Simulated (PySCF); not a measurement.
# InCl (SMILES [Cl][In]): M06-L/def2-TZVPPD (core potential)

Aim: the vertical singlet–triplet gap of InCl at M06-L/def2-TZVPPD (core potential), from 2 runs. The job is set up through a Python script.

The calculation is run with PySCF 2.14.0.

3 further runs of the same task are left out: 1 that didn't finish, 2 set aside as unsound or not needed.

### 1 Starting point

InCl: 2 atoms, total charge 0, spin state singlet. SMILES: `[Cl][In]`. The coordinates come from a PBE0-D4/def2-TZVP relaxation.

Bond lengths: Cl1–In2 2.414 Å.

### 2 The energy at M06-L/def2-TZVPPD (core potential)

Input file job.py:

```python
from pyscf import gto, dft

molecule = gto.M(
    atom='''
Cl     0.000000     0.000000    -0.013930
In     0.000000     0.000000     2.399590
''',
    ecp={'In': 'def2-svp'},
    verbose=3,
    basis='def2-tzvppd',
    max_memory=1860,
    spin=0,
)

ks = dft.RKS(molecule)
ks.xc = 'm06-l'
ks.grids.level = 5
ks.conv_tol = 1e-10
ks.kernel()
if not ks.converged:
    ks = ks.newton().run(ks.mo_coeff, ks.mo_occ)

energy = ks.e_tot
print('Final energy', energy)
```

The run is started by

```sh
OMP_NUM_THREADS=1 python job.py
```

Standard output:

```text
converged SCF energy = -650.570956685973
Final energy -650.5709566859731
```

Wall time 16 s (1 thread of Arm Neoverse V2, shared host); peak memory 0.59 GiB.

### 3 The triplet at the same level

Input file geometry.xyz:

```xyz
2
ClIn
Cl     0.000000     0.000000    -0.013930
In     0.000000     0.000000     2.399590
```

Input file run.py:

```python
from pyscf import gto, dft

molecule = gto.M(
    atom='geometry.xyz',
    verbose=4,
    spin=2,
    ecp={'In': 'def2-svp'},
    basis='def2-tzvppd',
    max_memory=1860,
)

mf = dft.UKS(molecule, xc='m06-l')
mf.grids.level = 5
mf.conv_tol = 1e-10
mf.kernel()
if not mf.converged:
    mf = mf.newton().run(mf.mo_coeff, mf.mo_occ)

etot = mf.e_tot
print(f'total energy: {etot:.8f} hartree')
```

The run is started by

```sh
OMP_NUM_THREADS=1 python run.py
```

Standard output:

```text
PySCF version 2.14.0

[INPUT] num. atoms = 2
[INPUT] num. electrons = 38
[INPUT] charge = 0
[INPUT] spin (= nelec alpha-beta = 2S) = 2
[INPUT] symmetry False subgroup None
[INPUT] Mole.unit = angstrom
[INPUT] Symbol           X                Y                Z      unit          X                Y                Z       unit  Magmom
[INPUT]  1 Cl     0.000000000000   0.000000000000  -0.013930000000 AA    0.000000000000   0.000000000000  -0.026323884915 Bohr   0.0
[INPUT]  2 In     0.000000000000   0.000000000000   2.399590000000 AA    0.000000000000   0.000000000000   4.534567911245 Bohr   0.0

nuclear repulsion = 78.274165657811
number of shells = 35
number of NR pGTOs = 169
number of NR cGTOs = 107
basis = def2-tzvppd
ecp = {'In': 'def2-svp'}

******** <class 'pyscf.dft.uks.UKS'> ********
method = UKS
initial guess = minao
damping factor = 0
level_shift factor = 0
DIIS = <class 'pyscf.scf.diis.CDIIS'>
diis_start_cycle = 1
diis_space = 8
diis_damp = 0
SCF conv_tol = 1e-10
SCF conv_tol_grad = None
SCF max_cycles = 50
direct_scf = True
direct_scf_tol = 1e-13
number electrons alpha = 20  beta = 18
XC library pyscf.dft.libxc version 7.0.0
    S. Lehtola, C. Steigemann, M. J.T. Oliveira, and M. A.L. Marques.,  SoftwareX 7, 1–5 (2018)
XC functionals = m06-l
    Y. Zhao and D. G. Truhlar.,  Theor. Chem. Acc. 120, 215 (2008)
radial grids:
    Treutler-Ahlrichs [JCP 102, 346 (1995); DOI:10.1063/1.469408] (M4) radial grids

becke partition: Becke, JCP 88, 2547 (1988); DOI:10.1063/1.454033
pruning grids: <function nwchem_prune>
grids dens level: 5
symmetrized grids: False
atomic radii adjust function: <function treutler_atomic_radii_adjust>
small_rho_cutoff = 0
Set gradient conv threshold to 1e-05
tot grids = 90376
init E= -618.027367203403

[... the frontier-level lines of each cycle are left out ...]



cycle= 1 E= -649.436999455281  delta_E= -31.4  |g|= 1.47  |ddm|=   31


cycle= 2 E= -643.49915743833  delta_E= 5.94  |g|= 4.28  |ddm|= 7.77


cycle= 3 E= -650.311689946637  delta_E= -6.81  |g|= 0.48  |ddm|= 4.43


cycle= 4 E= -650.383871196209  delta_E= -0.0722  |g|= 0.278  |ddm|= 1.13


cycle= 5 E= -650.42150306678  delta_E= -0.0376  |g|= 0.102  |ddm|= 0.647


cycle= 6 E= -650.429412121295  delta_E= -0.00791  |g|= 0.0234  |ddm|= 0.291


cycle= 7 E= -650.429702971518  delta_E= -0.000291  |g|= 0.00575  |ddm|= 0.0369


cycle= 8 E= -650.42972189435  delta_E= -1.89e-05  |g|= 0.00297  |ddm|= 0.0171


cycle= 9 E= -650.429726738558  delta_E= -4.84e-06  |g|= 0.000824  |ddm|= 0.00457


cycle= 10 E= -650.429726976549  delta_E= -2.38e-07  |g|= 0.000224  |ddm|= 0.00127


cycle= 11 E= -650.42972701477  delta_E= -3.82e-08  |g|= 2.89e-05  |ddm|= 0.000534


cycle= 12 E= -650.429727015581  delta_E= -8.11e-10  |g|= 9.33e-06  |ddm|= 0.000104


cycle= 13 E= -650.429727015669  delta_E= -8.81e-11  |g|= 2.07e-06  |ddm|= 3.27e-05


Extra cycle  E= -650.429727015677  delta_E= -8.87e-12  |g|= 1.65e-06  |ddm|= 1.41e-05
converged SCF energy = -650.429727015677  <S^2> = 2.0031329  2S+1 = 3.0020879
total energy: -650.42972702 hartree
```

Wall time 36 s (1 thread of Arm Neoverse V2, shared host); peak memory 0.6 GiB.

### 4 What came out

Level: M06-L/def2-TZVPPD (core potential).

| quantity | value |
| --- | --- |
| singlet: total energy | -650.57096 Eh |
| singlet: dipole moment | 3.44 D |
| singlet: HOMO energy | -6.42 eV |
| singlet: LUMO energy | -2.23 eV |
| singlet: HOMO–LUMO gap | 4.19 eV |
| triplet: total energy | -650.42973 Eh |
| triplet: dipole moment | 2.17 D |
| triplet: HOMO energy (highest over α and β) | -3.10 eV |
| triplet: ⟨S²⟩ | 2.003 |
| vertical energy of the triplet above the singlet | 3.843 eV |

At this shape the triplet lies 3.84 eV (371 kJ/mol) above the singlet.
